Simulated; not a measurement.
# LiGa: response to strain

LiGa is deformed so: equal xx and yy strain of -2 %. What stress and forces result, by LAPW, PAW and all-electron datasets made for the crystal?

Program: an electronic-structure code. Level of theory: DFT PBEsol, scalar-relativistic. These are calculated values, not measurements.

### 1 The system as given

The structure is cubic, space group Fd-3m (No. 227). The conventional cell has a = 6.169 Å, b = 6.169 Å, c = 6.169 Å, α = 90.00°, β = 90.00°, γ = 90.00°. Li (site symmetry -43m) is surrounded by 4 Ga at 2.67 Å and 4 Li at 2.67 Å. Ga (site symmetry -43m) has 4 Li at 2.67 Å and 4 Ga at 2.67 Å in its first shell of neighbours.

Structure file:

```cif
data_structure
_symmetry_space_group_name_H-M 'Fd-3m:1'
_symmetry_Int_Tables_number 227
_cell_length_a 6.1690
_cell_length_b 6.1690
_cell_length_c 6.1690
_cell_angle_alpha 90.000
_cell_angle_beta 90.000
_cell_angle_gamma 90.000
_cell_volume 234.77
loop_
_atom_site_label
_atom_site_type_symbol
_atom_site_symmetry_multiplicity
_atom_site_Wyckoff_symbol
_atom_site_fract_x
_atom_site_fract_y
_atom_site_fract_z
_atom_site_occupancy
Li1 Li 8 b 0.00000 0.00000 0.50000 1
Ga1 Ga 8 a 0.50000 0.00000 0.50000 1
```

The file gives the conventional cell by its symmetry; the runs use the cell typed in the input.

Atoms are numbered in the order of the input: Li1, Li2, Ga3, Ga4.

### 2 After the deformation

Space group Fd-3m before, I4_1/amd after.

### 3 Full-potential LAPW

Contents of input.yaml:

```yaml
crystal:
  lattice:
    - [0.0, 3.02281, 3.0845]
    - [3.02281, 0.0, 3.0845]
    - [3.02281, 3.02281, 0.0]
  atoms:
    - { symbol: Li, position: [0.0, 0.0, 0.0] }
    - { symbol: Li, position: [0.25, 0.25, 0.25] }
    - { symbol: Ga, position: [0.5, 0.5, 0.5] }
    - { symbol: Ga, position: [0.75, 0.75, 0.75] }
kpoints:
  mp_grid: { grid: [12, 12, 12] }
  band_path:
    path:
      - [0.0, 0.0, 0.0]
      - [0.0, 0.5, 0.5]
      - [0.25, 0.75, 0.5]
      - [0.0, 0.5, 0.0]
      - [0.0, 0.0, 0.0]
      - [0.5, 0.5, 0.0]
      - [0.37005, 0.62995, 0.0]
      - [-0.37005, 0.37005, 0.0]
      - [0.0, 0.0, 0.0]
    npoints: 5
scf:
  occupations: { method: fermi_dirac, width: 0.05 }
hamiltonian:
  xc: pbesol
  pseudopotentials: { kind: all_electron, lapw: { basis_error: 0.0005 } }
output:
  forces: true
  stress: true
  eigenvalues: true
```

Launch:

```console
dft run input.yaml --threads 1 --pin off --max-ram 4096MiB --backend cpu --events-out ev --progress --plain --runs-dir out
```

Standard output, cut to the lines that bear on the results:

```text
LAPW: plane waves up to 8.731 Å⁻¹, error target 5.0e-4 eV per atom; small_component_spin mean_spin; Li in spheres of 1.318 Å, 3 of its electrons in bands, Dirac shells []; Ga in spheres of 1.318 Å, 21 of its electrons in bands, Dirac shells []
[...]
Pseudopotentials: kind: all_electron
Pseudopotential: Li, LAPW, valence charge 3, Koelling and Harmon's equation, gaussian nucleus
Pseudopotential: Ga, LAPW, valence charge 21, Koelling and Harmon's equation, gaussian nucleus
Functional definition: PBEsol
[...]
Crystal: 4 atoms, lattice volume = 56.368 Å³
Basis set: ecut = 290.4413890820745 eV, 625 PW (Γ), FFT grids on a1−a2, a2, a3, exchange–correlation at level 2
Bands: 29, of which v1, the nominal top of the filled ones, is band 24 counted from 1 (23 counted from 0)
Symmetry: 16 space group operations
Space group: I41/amd (ITA 141), of the structure as read, at distance tolerance 3.8e-5 Å
k-points: 163 of 1728
[...]
SCF iter   1: F=—  HF=-106127.683139 eV  |F-HF|=—  |Δ(HF+E_count)|=         —  Δρ=1.36e-2  dr2=5.77e-2  ethr=1.20e-4  ⟨swp⟩=3.0  Hψ=32378  notcnv=0
[...]
the basis was enlarged: its passes take 217.8 KiB over the memory plan, 1 of 1 planned eigensolver slots
[...]
SCF iter   8: F=-106127.451811 eV  HF=-106127.451811 eV  |F-HF|=2.25e-8  |Δ(HF+E_count)|=   6.42e-7  Δρ=8.14e-6  dr2=4.98e-8  ethr=2.75e-9  ⟨swp⟩=2.0  Hψ=13274  notcnv=0
[...]
NSCF: frozen V_eff on 41 k-points
SCF converged after 8 iterations
Free energy (F): -106127.451811 eV
[...]
E sigma→0 (E₀):  -106127.449147 eV
Entropy (-TS):   -0.005329 eV (-1.332 meV/atom)
Fermi energy:    10.184076 eV
[...]
--- Forces (eV/Å), atoms counted from 1 ---
  atom   1  Li    -0.00000000     0.00000000     0.00000000
  atom   2  Li    -0.00000000    -0.00000000     0.00000000
  atom   3  Ga    -0.00000000     0.00000000     0.00000000
  atom   4  Ga    -0.00000000     0.00000000     0.00000000
[...]
--- Stress (GPa, compression-positive) ---
        2.003547       0.000000       0.000000
        0.000000       2.003547      -0.000000
        0.000000      -0.000000       1.234766
  P = ⅓ Tr σ = 1.7473 GPa (17.473 kbar)
--- Band table (eV; the first three rows and the last of 163) ---
[...]
```

Run time: 1.7 min. Hardware: 1 thread of Arm Neoverse V1, shared host; peak memory 0.99 GiB.

In short: pressure 1.75 GPa; no gap.

### 4 Frozen-core PAW

Contents of input.yaml:

```yaml
crystal:
  lattice:
    - [0.0, 3.02281, 3.0845]
    - [3.02281, 0.0, 3.0845]
    - [3.02281, 3.02281, 0.0]
  atoms:
    - { symbol: Li, position: [0.0, 0.0, 0.0] }
    - { symbol: Li, position: [0.25, 0.25, 0.25] }
    - { symbol: Ga, position: [0.5, 0.5, 0.5] }
    - { symbol: Ga, position: [0.75, 0.75, 0.75] }
kpoints:
  mp_grid: { grid: [12, 12, 12] }
scf:
  occupations: { method: fermi_dirac, width: 0.05 }
hamiltonian:
  xc: pbesol
  pseudopotentials: { kind: paw }
output:
  forces: true
  stress: true
  eigenvalues: true
  efg: { contact_densities: true }
```

Launch:

```console
dft run input.yaml --threads 1 --pin off --max-ram 4096MiB --backend cpu --events-out ev --progress --plain --runs-dir out
```

Standard output, cut to the lines that bear on the results:

```text
[...]
Pseudopotentials: kind: paw
Pseudopotential: Li, paw, valence charge 3, recommended cutoff 420 eV (normal)
Pseudopotential: Ga, paw, valence charge 13, recommended cutoff 420 eV (normal)
[... 1 set-up line as earlier in the session ...]
[...]
Crystal: 4 atoms, lattice volume = 56.368 Å³
Basis set: ecut = 420 eV, 1091 PW (Γ), exchange–correlation on 60×60×60 points (8 copies of the dense FFT grid, shifted against one another)
Bands: 20, of which v1, the nominal top of the filled ones, is band 16 counted from 1 (15 counted from 0)
[... 2 set-up lines as earlier in the session ...]
k-points: 163 of 1728
[...]
SCF iter   1: F=—  HF=-7893.760950 eV  |F-HF|=—  |Δ(HF+E_count)|=         —  Δρ=3.45e-3  dr2=2.11e-3  ethr=1.77e-3  ⟨swp⟩=5.5  Hψ=14120  notcnv=0
[...]
  P = ⅓ Tr σ = 1.7398 GPa (17.398 kbar)
--- PAW observables at the nuclei: V_zz in 10²¹ V/m², potentials from the cell's mean, atoms counted from 1 ---
  atom   1  Li V_zz =    +0.003917   η = 0.0000   by run symmetry: allowed
            electrostatic potential = -169.325334 V   contact ρ = 93.039990 e/Å³
  atom   2  Li V_zz =    +0.003917   η = 0.0000   by run symmetry: allowed
            electrostatic potential = -169.325334 V   contact ρ = 93.039990 e/Å³
  atom   3  Ga V_zz =    +0.364899   η = 0.0000   by run symmetry: allowed
            electrostatic potential = -4130.751864 V   contact ρ = 187053.337282 e/Å³
  atom   4  Ga V_zz =    +0.364899   η = 0.0000   by run symmetry: allowed
            electrostatic potential = -4130.751864 V   contact ρ = 187053.337282 e/Å³
--- Band table (eV; the first three rows and the last of 163) ---
  k-point 0: bands = ["-37.8452", "-37.7806", "-6.7922", "-6.7922", "-6.7837", "-6.7678", "-6.7610", "-6.5261", "-6.5194", "-6.5194", "-6.4655", "-6.4627", "-1.9436", "9.3052", "9.3266", "9.3266", "9.7599", "9.8067", "9.8067", "9.9115"]
[...]
```

Wall time 12 s (1 thread of Arm Neoverse V1, shared host); peak memory 0.45 GiB.

This run gives: pressure 1.74 GPa; no gap; Vzz Li1 0 (by symmetry or below 0.004), Ga3 0.36 (η = 0.00) (10²¹ V/m²).

### 5 Datasets made for this crystal

input.yaml: that of step 4 with these lines changed.

```diff
@@ -16,3 +16,3 @@
   xc: pbesol
-  pseudopotentials: { kind: paw }
+  pseudopotentials: { kind: all_electron, datasets: crystal }
 output:
```

Launch:

```console
dft run input.yaml --threads 1 --pin off --max-ram 4096MiB --backend cpu --events-out ev --progress --plain --runs-dir out
```

Standard output:

```text
hamiltonian.pseudopotentials.datasets: crystal makes datasets for this crystal and solves the spheres of its atoms anew in each pass: cutoff 260.0 eV, the density's 1040.0 eV; for an error of 0.50 meV an atom under PBE, 2.0 meV for the cell; an energy difference from a run of another recipe may be off by several times the error for the cell, under r2SCAN by more, where some 0.1 meV an atom stays at smaller errors; Li in spheres of 1.318 Å, 1 of its electrons in bands, 2 on its site; Ga in spheres of 1.318 Å, 13 of its electrons in bands; only band paths and densities of states list, in semicore columns, the levels of the semicore shells that are solved separately: 1s of Li
band count auto-derived: 19 (N_el = 28.0; filled up to band 14; 18 by the electrons, moments and atoms)
Engine: dft
[... 1 set-up line as earlier in the session ...]
Pseudopotential: Li, paw, valence charge 3, recommended cutoff 260 eV (normal), Koelling and Harmon's equation, gaussian nucleus
Pseudopotential: Ga, paw, valence charge 13, recommended cutoff 260 eV (normal), Koelling and Harmon's equation, gaussian nucleus
[... 1 set-up line as earlier in the session ...]
  exchange = pbesol_x
  correlation = pbesol_c
Crystal: 4 atoms, lattice volume = 56.368 Å³
Basis set: ecut = 260 eV, 533 PW (Γ), exchange–correlation on 48×48×48 points (8 copies of the dense FFT grid, shifted against one another)
Bands: 19, of which v1, the nominal top of the filled ones, is band 14 counted from 1 (13 counted from 0)
[... 2 set-up lines as earlier in the session ...]
k-points: 163 of 1728
Non-local potential: Li, projectors of the file, l = 0: 1, l = 1: 1
Non-local potential: Ga, projectors of the file, l = 0: 1, l = 1: 1, l = 2: 2
PAW form: soft (Blöchl's): semilocal exchange-correlation on the pseudo side does not see the compensation charge
PAW one-centre angular grid: Li, 110 points (default); XC on its mesh's 2107 points in the sphere
PAW one-centre angular grid: Ga, 590 points (default); XC on its mesh's 1903 points in the sphere
Initial density: superposition of atomic densities (neutral atoms: chi_scale 0, normalization atom)
Initial wavefunctions: pseudopotential atomic-orbital guess
Functional: x = pbesol(κ = 0.804, μ = 0.12345679012345678), c = pbesol(β = 0.046)
iter 1 solved again at ethr=1.27e-3 eV; its pass at ethr=1.00e-1 eV (dr2=3.55e-1 eV) is discarded
SCF iter   1: F=—  HF=-106127.352188 eV  |F-HF|=—  |Δ(HF+E_count)|=         —  Δρ=2.60e-2  dr2=3.54e-1  ethr=1.27e-3  ⟨swp⟩=3.4  Hψ=16412  notcnv=0
preconditioner: auto → Kerker (q_TF=auto, 2.428 Å⁻¹)  [metal: Δε(μ)=0.037 eV  Ē_g=15.148 eV  σ=0.050 eV  W_gap=0.18  n_scr=14 (ndim 8)  ℏωp=26.2 eV  f_vac=0.000  D(μ)=0.67/eV (n_scr^D=0)]
SCF iter   2: F=—  HF=-106127.449640 eV  |F-HF|=—  |Δ(HF+E_count)|=   9.75e-2  Δρ=1.61e-2  dr2=1.37e-1  ethr=1.26e-3  ⟨swp⟩=2.0  Hψ=6194  notcnv=0
SCF iter   3: F=—  HF=-106127.459827 eV  |F-HF|=—  |Δ(HF+E_count)|=   1.02e-2  Δρ=6.28e-3  dr2=2.16e-2  ethr=4.88e-4  ⟨swp⟩=2.0  Hψ=7398  notcnv=0  defer=3
SCF iter   4: F=—  HF=-106127.450990 eV  |F-HF|=—  |Δ(HF+E_count)|=   8.84e-3  Δρ=2.80e-3  dr2=4.40e-3  ethr=7.70e-5  ⟨swp⟩=3.0  Hψ=7191  notcnv=0  defer=1
iter 5 solved again at ethr=6.59e-7 eV; its pass at ethr=1.57e-5 eV (dr2=1.84e-4 eV) is discarded
SCF iter   5: F=—  HF=-106127.451802 eV  |F-HF|=—  |Δ(HF+E_count)|=   8.12e-4  Δρ=5.70e-4  dr2=1.83e-4  ethr=6.59e-7  ⟨swp⟩=2.2  Hψ=12298  notcnv=0
SCF iter   6: F=—  HF=-106127.451798 eV  |F-HF|=—  |Δ(HF+E_count)|=   3.78e-6  Δρ=1.68e-4  dr2=1.56e-5  ethr=6.55e-7  ⟨swp⟩=3.0  Hψ=5691  notcnv=0
SCF iter   7: F=—  HF=-106127.451793 eV  |F-HF|=—  |Δ(HF+E_count)|=   5.38e-6  Δρ=3.58e-5  dr2=7.13e-7  ethr=5.55e-8  ⟨swp⟩=3.0  Hψ=7123  notcnv=0
SCF iter   8: F=-106127.451793 eV  HF=-106127.451793 eV  |F-HF|=1.12e-8  |Δ(HF+E_count)|=   2.89e-8  Δρ=6.60e-6  dr2=3.94e-8  ethr=2.55e-9  ⟨swp⟩=2.6  Hψ=5589  notcnv=0
SCF 1 converged in 8 iterations: F = -106127.451794 eV  dr2 = 3.94e-8
  Residual-converged pass: ⟨swp⟩=3.2  Hψ=7579  notcnv=0  max |occ|·‖R‖ = 6.6e-6 eV (tolerance 6.7e-6 eV)  dr2=3.81e-8  dr2_onsite=2.76e-9  max |Δocc| = 2.2e-8
SCF converged after 8 iterations
Free energy (F): -106127.451794 eV
Harris-Foulkes:  -106127.451794 eV  (|F-HF|=1.12e-8)
Internal energy: -106127.446466 eV  (E = F + TS)
E sigma→0 (E₀):  -106127.449130 eV
Entropy (-TS):   -0.005328 eV (-1.332 meV/atom)
Past the cutoff: the bands carry plane waves up to 1.75 times it, of which those up to 1.5 times it add -0.000138 eV an atom, each by itself; the spheres take 0.000213 eV an atom off the energy for waves past 1.75 times it
By the cutoff:   a pressure is off by up to 0.008 GPa (1.2 times the spheres' own share and the shells' term, over an atom's volume, and 0.004 GPa: a bound that held against runs at twice the plane waves)
Past the cutoffs: a stress includes 0.0033 GPa for waves and charges beyond them, in addition to the slope of what the spheres take
In the spheres:  the bands' charges fall short by 7.8e-7 e at most (sound up to 1e-3), those of shells solved beside the bands by 1.9e-8 e (sound up to 5e-4)
Fermi energy:    10.184107 eV
--- Per-component energies (eV) ---
  The terms above E_closure are by the made datasets' own strengths, without shells solved beside the bands.
--- Forces (eV/Å), atoms counted from 1 ---
  atom   1  Li     0.00000000     0.00000000     0.00000000
  atom   2  Li     0.00000000     0.00000000     0.00000000
  atom   3  Ga     0.00000000    -0.00000000     0.00000000
  atom   4  Ga     0.00000000    -0.00000000     0.00000000
  max |Σ_I F_I| component: 4.86e-17 eV/Å
--- Stress (GPa, compression-positive) ---
        2.005013       0.000000       0.000000
        0.000000       2.005013       0.000000
        0.000000       0.000000       1.236288
  P = ⅓ Tr σ = 1.7488 GPa (17.488 kbar)
  It holds what live shells' own plane waves past their cutoff add
--- PAW observables at the nuclei: V_zz in 10²¹ V/m², potentials from the cell's mean, atoms counted from 1 ---
  atom   1  Li V_zz =    +0.009923   η = 0.0000   by run symmetry: allowed
            electrostatic potential = -169.106731 V   contact ρ = 93.045995 e/Å³
  atom   2  Li V_zz =    +0.009923   η = 0.0000   by run symmetry: allowed
            electrostatic potential = -169.106731 V   contact ρ = 93.045995 e/Å³
  atom   3  Ga V_zz =    +0.362350   η = 0.0000   by run symmetry: allowed
            electrostatic potential = -4129.154364 V   contact ρ = 187121.345763 e/Å³
  atom   4  Ga V_zz =    +0.362350   η = 0.0000   by run symmetry: allowed
            electrostatic potential = -4129.154364 V   contact ρ = 187121.345763 e/Å³
--- Band table (eV; the first three rows and the last of 163) ---
  k-point 0: bands = ["-5.4817", "-5.4817", "-5.4733", "-5.4574", "-5.4508", "-5.2154", "-5.2085", "-5.2085", "-5.1547", "-5.1518", "-0.6458", "10.6023", "10.6238", "10.6238", "11.0601", "11.1045", "11.1045"]
  k-point 1: bands = ["-5.4893", "-5.4863", "-5.4769", "-5.4454", "-5.4410", "-5.2177", "-5.2116", "-5.2103", "-5.1524", "-5.1503", "-0.5765", "9.1415", "10.2079", "10.2233", "11.0029", "11.5945", "11.6408"]
  k-point 2: bands = ["-5.5001", "-5.4959", "-5.4744", "-5.4285", "-5.4251", "-5.2228", "-5.2178", "-5.2147", "-5.1476", "-5.1475", "-0.3705", "7.5716", "9.7303", "9.7763", "10.7929", "12.0644", "12.1296"]
  k-point 162: bands = ["-5.5160", "-5.5160", "-5.4512", "-5.4512", "-5.2969", "-5.2969", "-5.2248", "-5.2248", "-5.1229", "-5.1229", "2.6359", "2.6359", "6.7485", "6.7485", "10.2962", "10.2962", "17.9587"]
```

It took 33 s on 1 thread of Arm Neoverse V1, shared host; peak memory 0.75 GiB.

Result: pressure 1.75 GPa; no gap; Vzz Li1 0.01 (η = 0.00), Ga3 0.36 (η = 0.00) (10²¹ V/m²).

### 6 Stress and forces compared

Stress (GPa, compression positive):

```csv
method,xx,yy,zz,yz,xz,xy
LAPW,2.00,2.00,1.23,0.00,0.00,0.00
PAW,2.00,2.00,1.23,0.00,0.00,0.00
crystal datasets,2.01,2.01,1.24,0.00,0.00,0.00
```

| method | pressure (GPa) | Vzz Li1 (10²¹ V/m²) | Vzz Ga3 (10²¹ V/m²) | SCF cycles, by the record's count |
| --- | --- | --- | --- | --- |
| LAPW | 1.75 | – | – | 8 |
| PAW | 1.74 | 0.00 | 0.36 | 7 |
| crystal datasets | 1.75 | 0.01 | 0.36 | 8 |

### 7 Outcome

```
                                 quantity                                           value
                                 pressure  LAPW 1.75, PAW 1.74, crystal datasets 1.75 GPa
largest shear or deviatoric stress (LAPW)                                        0.51 GPa
```

In words: The largest part of the stress beyond the pressure is 0.51 GPa in size, in the zz component; the atoms are carried along and not relaxed. No run of the undeformed cell stands beside it, so pressure and stress hold what the given cell had before the change, as far as its symmetry allows. PAW: stress within 0.01 GPa of LAPW. Crystal datasets: stress within 0.01 GPa of LAPW.
